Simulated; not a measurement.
# WI2Br3: a trial structure relaxed, part 2 of 2

The task: take a trial cell of WI2Br3 to zero force and stress.

DFT PBE, scalar-relativistic, plane waves, PAW. Earlier steps stand in the parts before.

### Step 4. Variant: ecutrho_ratio 8, dispersion d3bjatm

input.yaml reads:

```yaml
crystal:
  lattice:
    - [7.0617305664, 0.0, 0.0]
    - [-3.5308652832, 6.1156380652, 0.0]
    - [0.0, 0.0, 4.848870091]
  atoms:
    - { symbol: W, position: [0.0, 0.0, 0.0], spin: 4.91 }
    - { symbol: I, position: [0.6666666667, 0.3333333333, 0.0] }
    - { symbol: I, position: [0.3333333333, 0.6666666667, 0.0] }
    - { symbol: Br, position: [0.0, 0.5, 0.5] }
    - { symbol: Br, position: [0.5, 0.5, 0.5] }
    - { symbol: Br, position: [0.5, 0.0, 0.5] }
basis:
  ecutwfc: 420
  ecutrho_ratio: 8
kpoints:
  mp_grid: { grid: [6, 6, 8] }
hamiltonian:
  xc: pbe
  dispersion: d3bjatm
scf:
  occupations: { method: gaussian, width: 0.1 }
output:
  forces: true
  eigenvalues: true
  stress: true
magnetization:
  spin_polarized: true
```

Run with:

```sh
$ dft run input.yaml --threads 1 --pin off --max-ram 2048MiB --backend cpu --events-out ev --progress --plain --runs-dir out
```

The log of the run:

```text
Warning: where an SCF of this run starts from atoms to list the orders of its open shells, W (site 0, from 0) starts with 4.00 μB on its 5d shell, in the place of the 4.91 μB that the deck gives it: its open shells can hold no more by Hund's first rule. To start from spheres of the given moment, type scf.initial_density.shell_occupations: []
Warning: RAYON_NUM_THREADS=1 ignored (pool sized by the plan → 1); use --threads N
Engine: dft, aarch64-unknown-linux-gnu
Pseudopotentials: kind: paw
Pseudopotential: W, paw, valence charge 14, recommended cutoff 420 eV (normal), W.paw
Pseudopotential: I, paw, valence charge 17, recommended cutoff 420 eV (normal), I.paw
Pseudopotential: Br, paw, valence charge 7, recommended cutoff 420 eV (normal), Br.paw
Functional definition: PBE
  parameter kappa = 0.804
  parameter beta = 0.06672455060314922
  exchange = pbe_x(kappa = kappa, mu = beta*pi^2/3)
  correlation = pbe_c(beta = beta)
Crystal: 6 atoms, lattice volume = 209.408 Å³
Basis set: ecut = 420 eV, 4031 PW (Γ), exchange–correlation on 144×144×96 points (8 copies of the dense FFT grid, shifted against one another)
Bands: 45, of which v1, the nominal top of the filled ones, is band 35 counted from 1 (34 counted from 0)
Symmetry: 24 space group operations
Space group: P6/mmm (ITA 191), of the structure as read, at distance tolerance 5.9e-5 Å
Magnetic group: BNS 191.233 (UNI 1463), of the structure as read, at distance tolerance 5.9e-5 Å
k-points: 35 of 288
Non-local potential: W, projectors of the file, l = 0: 3, l = 1: 2, l = 2: 2, l = 3: 1
Non-local potential: I, projectors of the file, l = 0: 2, l = 1: 2, l = 2: 2, l = 3: 2
Non-local potential: Br, projectors of the file, l = 0: 2, l = 1: 2, l = 2: 2
PAW form: soft (Blöchl's): semilocal exchange-correlation on the pseudo side does not see the compensation charge
PAW one-centre angular grid: W, 590 points (default); XC on 64 Gauss nodes
PAW one-centre angular grid: I, 590 points (default); XC on 64 Gauss nodes
PAW one-centre angular grid: Br, 110 points (default); XC on 64 Gauss nodes
Initial density: superposition of atomic densities (chi_scale 0.1, normalization cell, long waves kept (reshape's long-wave potential 0.04 eV rms))
Starting moments: Σ|m| = 4.91 μB on 1 of 6 sites
Initial wavefunctions: pseudopotential atomic-orbital guess
Functional: x = pbe(κ = 0.804, μ = 0.2195149727645171), c = pbe(β = 0.06672455060314922)
SCF iter   1: F=—  HF=-33753.796180 eV  |F-HF|=—  |Δ(HF+E_count)|=         —  Δρ=2.51e-2 (↑2.51e-2 ↓1.31e-2)  dr2=7.04e0  dr2_m=2.34e-1  M=5.131 μB ∫|m|=5.260 μB  β_m=0.30  ethr=3.10e-3  ⟨swp⟩=10.8  Hψ=14998  notcnv=0  defer=26
Mixer restart at iter 1: flushing history
preconditioner: auto → Kerker (q_TF=auto, 2.267 Å⁻¹)  [metal: Δε(μ)=0.009 eV  Ē_g=8.267 eV  σ=0.100 eV  W_gap=0.05  n_scr=44 (ndim 8)  ℏωp=16.4 eV  f_vac=0.021  D(μ)=6.37/eV (n_scr^D=44)]
spin=Collinear: Kerker preconditioning applied to the charge; magnetization (m = ρ↑ − ρ↓) channel mixes plain (no charge-response kernel on spin).
SCF iter   2: F=—  HF=-33753.598120 eV  |F-HF|=—  |Δ(HF+E_count)|=   1.98e-1  Δρ=1.66e-2 (↑1.66e-2 ↓9.38e-3)  dr2=3.11e0  dr2_m=1.06e-1  M=5.236 μB ∫|m|=5.426 μB  β_m=0.59  ethr=3.10e-3  ⟨swp⟩=2.1  Hψ=4138  notcnv=0  defer=233
SCF iter   3: F=—  HF=-33753.327474 eV  |F-HF|=—  |Δ(HF+E_count)|=   2.71e-1  Δρ=4.44e-3 (↑4.44e-3 ↓2.66e-3)  dr2=7.53e-2  dr2_m=1.62e-2  M=5.056 μB ∫|m|=5.452 μB  β_m=0.78  ethr=3.10e-3  ⟨swp⟩=3.2  Hψ=4981  notcnv=0  defer=233
SCF iter   4: F=—  HF=-33753.372834 eV  |F-HF|=—  |Δ(HF+E_count)|=   4.54e-2  Δρ=3.29e-3 (↑3.29e-3 ↓1.25e-3)  dr2=6.29e-2  dr2_m=6.27e-3  M=4.877 μB ∫|m|=5.400 μB  β_m=0.89  ethr=1.09e-4  ⟨swp⟩=2.5  Hψ=5826  notcnv=0  defer=234
SCF iter   5: F=—  HF=-33753.380592 eV  |F-HF|=—  |Δ(HF+E_count)|=   7.76e-3  Δρ=1.16e-3 (↑1.16e-3 ↓7.77e-4)  dr2=7.36e-3  dr2_m=1.00e-3  M=4.880 μB ∫|m|=5.455 μB  β_m=0.94  ethr=9.12e-5  ⟨swp⟩=2.2  Hψ=4719  notcnv=0  defer=234
SCF iter   6: F=—  HF=-33753.384252 eV  |F-HF|=—  |Δ(HF+E_count)|=   3.66e-3  Δρ=7.93e-4 (↑7.93e-4 ↓3.12e-4)  dr2=4.60e-3  dr2_m=3.36e-4  M=4.892 μB ∫|m|=5.489 μB  β_m=0.97  ethr=1.07e-5  ⟨swp⟩=2.2  Hψ=5481  notcnv=0  defer=234
SCF iter   7: F=—  HF=-33753.385412 eV  |F-HF|=—  |Δ(HF+E_count)|=         —  Δρ=2.25e-4 (↑2.25e-4 ↓1.53e-4)  dr2=3.88e-4  dr2_m=3.56e-5  M=4.874 μB ∫|m|=5.492 μB  β_m=0.97  ethr=6.67e-6  ⟨swp⟩=2.0  Hψ=4697  notcnv=0  defer=234
Mixer restart at iter 7: flushing history
SCF iter   8: F=—  HF=-33753.385582 eV  |F-HF|=—  |Δ(HF+E_count)|=   1.71e-4  Δρ=1.32e-4 (↑1.32e-4 ↓7.73e-5)  dr2=2.23e-4  dr2_m=4.81e-6  M=4.867 μB ∫|m|=5.488 μB  β_m=0.99  ethr=5.63e-7  ⟨swp⟩=2.0  Hψ=3765  notcnv=0  defer=234
SCF iter   9: F=—  HF=-33753.385584 eV  |F-HF|=—  |Δ(HF+E_count)|=   1.33e-6  Δρ=1.44e-4 (↑1.44e-4 ↓6.41e-5)  dr2=1.18e-4  dr2_m=1.37e-5  M=4.872 μB ∫|m|=5.491 μB  β_m=0.89  ethr=3.24e-7  ⟨swp⟩=2.1  Hψ=4340  notcnv=0  defer=234
SCF iter  10: F=—  HF=-33753.385627 eV  |F-HF|=—  |Δ(HF+E_count)|=   4.37e-5  Δρ=8.36e-5 (↑8.36e-5 ↓3.32e-5)  dr2=6.56e-5  dr2_m=3.56e-6  M=4.872 μB ∫|m|=5.492 μB  β_m=0.95  ethr=1.72e-7  ⟨swp⟩=1.5  Hψ=3221  notcnv=0  defer=234
SCF iter  11: F=—  HF=-33753.385642 eV  |F-HF|=—  |Δ(HF+E_count)|=   1.45e-5  Δρ=1.84e-5 (↑1.84e-5 ↓1.18e-5)  dr2=8.24e-6  dr2_m=1.17e-7  M=4.871 μB ∫|m|=5.491 μB  β_m=0.97  ethr=9.51e-8  ⟨swp⟩=2.0  Hψ=3669  notcnv=0  defer=234
SCF iter  12: F=—  HF=-33753.385642 eV  |F-HF|=—  |Δ(HF+E_count)|=   5.37e-8  Δρ=1.61e-5 (↑1.61e-5 ↓4.78e-6)  dr2=1.92e-6  dr2_m=1.10e-7  M=4.869 μB ∫|m|=5.490 μB  β_m=0.99  ethr=1.19e-8  ⟨swp⟩=2.0  Hψ=4016  notcnv=0  defer=234
SCF iter  13: F=—  HF=-33753.385642 eV  |F-HF|=—  |Δ(HF+E_count)|=   2.02e-7  Δρ=6.32e-6 (↑6.32e-6 ↓2.35e-6)  dr2=3.00e-7  dr2_m=1.51e-8  M=4.870 μB ∫|m|=5.491 μB  β_m=0.99  ethr=2.79e-9  ⟨swp⟩=1.9  Hψ=3724  notcnv=0  defer=234
SCF iter  14: F=—  HF=-33753.385642 eV  |F-HF|=—  |Δ(HF+E_count)|=   5.85e-8  Δρ=1.10e-6 (↑1.10e-6 ↓6.80e-7)  dr2=1.59e-8  dr2_m=3.24e-10  M=4.870 μB ∫|m|=5.491 μB  β_m=1.00  ethr=4.35e-10  ⟨swp⟩=2.0  Hψ=4406  notcnv=0  defer=234
SCF iter  15: F=-33753.385642 eV  HF=-33753.385642 eV  |F-HF|=1.28e-8  |Δ(HF+E_count)|=   2.49e-9  Δρ=1.19e-6 (↑1.19e-6 ↓4.38e-7)  dr2=1.57e-8  dr2_m=5.79e-10  M=4.870 μB ∫|m|=5.491 μB  ethr=2.30e-11  ⟨swp⟩=12.4  Hψ=16004  notcnv=0
SCF 1 converged in 15 iterations: F = -33753.385642 eV  dr2 = 1.57e-8
SCF converged after 15 iterations
Magnetization: 4.8700 μB (36.9350 up, 32.0650 down)
Absolute magnetization: 5.4874 μB (∫|ρ↑−ρ↓|, with the PAW one-centre terms)
Spin contamination: 0.4535 ħ² per cell (⟨S²⟩ above its minimum at these occupations)
Per-site moments (μB) at R_I (Å): [(4.639356936448206, 1.6818004679277274), (-0.07969366796370343, 1.3066262366611499), (-0.07969366796370313, 1.30662623666115), (-0.02831999401053825, 1.3066262366611499), (-0.028319994010538148, 1.3066262366611503), (-0.028319994010538106, 1.30662623666115)]
Free energy (F): -33753.385642 eV
Harris-Foulkes:  -33753.385642 eV  (|F-HF|=1.28e-8)
Internal energy: -33753.344880 eV  (E = F + TS)
E sigma→0 (E₀):  -33753.365261 eV
Entropy (-TS):   -0.040762 eV (-6.794 meV/atom)
Fermi energy:    5.115111 eV
--- Per-component energies (eV) ---
  E_band       = -1130.045646
  E_kinetic    = 1218.350435
  E_local      = -6266.191665  (includes V_loc(G=0)·N_el)
  E_nonlocal   = 32.857699
  E_hartree    = 2832.408042
  E_xc         = -1306.467311
  E_vxc        = -793.718352  (∫ρ·V_xc dr)
  E_paw        = -24932.003943  (= ΣΔE_a)
  E_vpaw       = -986.163221  (= ΣTr[D̂ρ^β])
  E_aug_tail   = -0.000007  (compensation charges beyond the density's cutoff)
  E_ewald      = -5330.458993
  E_disp       = -1.839135  (pairwise vdW)
  E_smearing   = -0.040762  (= −TS)
  E_closure    = 0.000000  (closes the sum)
  Σ components = -33753.385642   (vs F -33753.385642, Δ=0.00e0)
--- Forces (eV/Å), atoms counted from 1 ---
  atom   1  W      0.00000000    -0.00000000     0.00000000
  atom   2  I     -0.00000000     0.00000000     0.00000000
  atom   3  I     -0.00000000    -0.00000000    -0.00000000
  atom   4  Br    -0.00000000     0.00000000     0.00000000
  atom   5  Br     0.00000000    -0.00000000    -0.00000000
  atom   6  Br     0.00000000     0.00000000     0.00000000
  max |Σ_I F_I| component: 1.39e-17 eV/Å
--- Stress (GPa, compression-positive) ---
       -1.296733      -0.000000      -0.000000
        0.000000      -1.296733      -0.000000
       -0.000000      -0.000000      -1.373910
  P = ⅓ Tr σ = -1.3225 GPa (-13.225 kbar)
--- Band table (eV; the first three rows and the last of 70) ---
  k-point 0 ↑: bands = ["-68.8420", "-40.4767", "-40.4764", "-40.4232", "-40.4232", "-40.4231", "-40.4231", "-40.2713", "-40.2713", "-40.2709", "-40.2709", "-33.4040", "-33.4040", "-33.3068", "-10.0094", "-9.0155", "-9.0155", "-7.4702", "-6.8777", "0.2796", "1.3810", "1.3810", "1.6946", "2.4184", "2.4184", "2.6891", "2.7264", "2.7264", "3.3446", "3.6912", "3.6912", "4.1255", "4.6815", "4.8100", "4.8100", "5.0274", "5.0274", "5.1224", "5.1224", "6.5312", "9.7444", "9.7444", "10.7063", "11.0507", "12.3497"]
  k-point 1 ↑: bands = ["-68.8420", "-40.4767", "-40.4763", "-40.4232", "-40.4232", "-40.4231", "-40.4231", "-40.2713", "-40.2713", "-40.2709", "-40.2709", "-33.4040", "-33.4040", "-33.3069", "-9.9589", "-9.0079", "-9.0079", "-7.4500", "-7.0065", "0.5132", "1.0093", "1.4527", "1.4527", "1.7210", "1.7210", "3.4295", "3.5153", "3.5153", "3.5313", "3.6608", "3.6608", "4.1321", "4.7091", "4.8007", "4.8007", "4.9829", "4.9829", "5.0526", "5.0526", "6.2088", "9.6433", "9.6433", "10.2199", "10.9119", "12.5318"]
  k-point 2 ↑: bands = ["-68.8420", "-40.4767", "-40.4763", "-40.4232", "-40.4232", "-40.4231", "-40.4231", "-40.2713", "-40.2713", "-40.2709", "-40.2709", "-33.4040", "-33.4040", "-33.3071", "-9.8219", "-8.9895", "-8.9895", "-7.3998", "-7.3199", "0.2132", "1.0714", "1.0714", "1.1442", "1.6568", "1.6568", "3.5474", "3.5474", "3.6349", "4.1484", "4.3419", "4.3419", "4.5395", "4.5395", "4.7563", "4.7985", "4.9246", "4.9246", "5.1821", "5.1821", "5.4382", "8.9711", "9.4204", "9.4204", "11.4416", "12.7613"]
  k-point 34 ↓: bands = ["-67.2060", "-40.4812", "-40.4812", "-40.4317", "-40.4316", "-40.4316", "-40.4315", "-40.2921", "-40.2918", "-40.2918", "-40.2914", "-31.1969", "-31.1969", "-31.0196", "-9.3152", "-9.3152", "-8.9962", "-7.6422", "-7.6422", "0.3503", "0.7254", "0.7254", "1.3422", "1.3422", "2.5301", "3.2926", "3.2926", "3.4806", "3.5693", "4.7209", "4.7209", "4.9723", "5.5098", "5.5098", "7.1099", "7.5942", "7.5942", "7.7548", "7.7548", "8.1512", "10.1351", "10.9774", "10.9774", "12.7543", "12.8499"]
```

Wall time 53 s (1 thread of Arm Neoverse V2, shared host); peak memory 0.98 GiB.

| run | ending | energy change | pressure (GPa) | gap (eV) | abs. moment (μB) | force (eV/Å) | cycles | time |
| --- | --- | --- | --- | --- | --- | --- | --- | --- |
| step 3 | converged | 0 | 0.0 | 0.00 | 5.49 | 0.00 | - | 5.2 min |
| variant | converged | -306.5 meV/atom (offset of the dispersion model) | -1.3 | 0.00 | 5.49 | 0.00 | 15 | 53 s |

Changing the numerical grids and dispersion term moves the energy by -306.5 meV/atom, and the pressure goes from 0.0 to -1.3 GPa.

### Step 5. Outcome

What follows sums up all 2 parts. Changes of volume or cell count from the first structure of part 1.

| quantity | value |
| --- | --- |
| symmetry at the end (tolerance 0.05 Å) | space group P6/mmm (No. 191) |
| conventional cell | a = 7.062 Å, b = 7.062 Å, c = 4.849 Å, α = 90.00°, β = 90.00°, γ = 120.00° |
| volume | 34.90 Å³/atom |
| energy over the elements | +1.44 eV/atom |
| gap on the mesh | none (metal) |
| total moment | 4.87 μB/cell |

The space group P6/mmm (No. 191) is kept, and the volume per atom shrinks by 0.8 % from the first guess. With a positive formation energy it can't be a ground state. No finished test with a distortion of lower symmetry is shown, so the end may be a saddle point. Spin-orbit coupling is left out for I, W. An odd count of electrons in a cell without spin polarisation forces a partly filled band, so those cells are metals by count; spin or a larger cell could change that. Other magnetic orders were not searched.
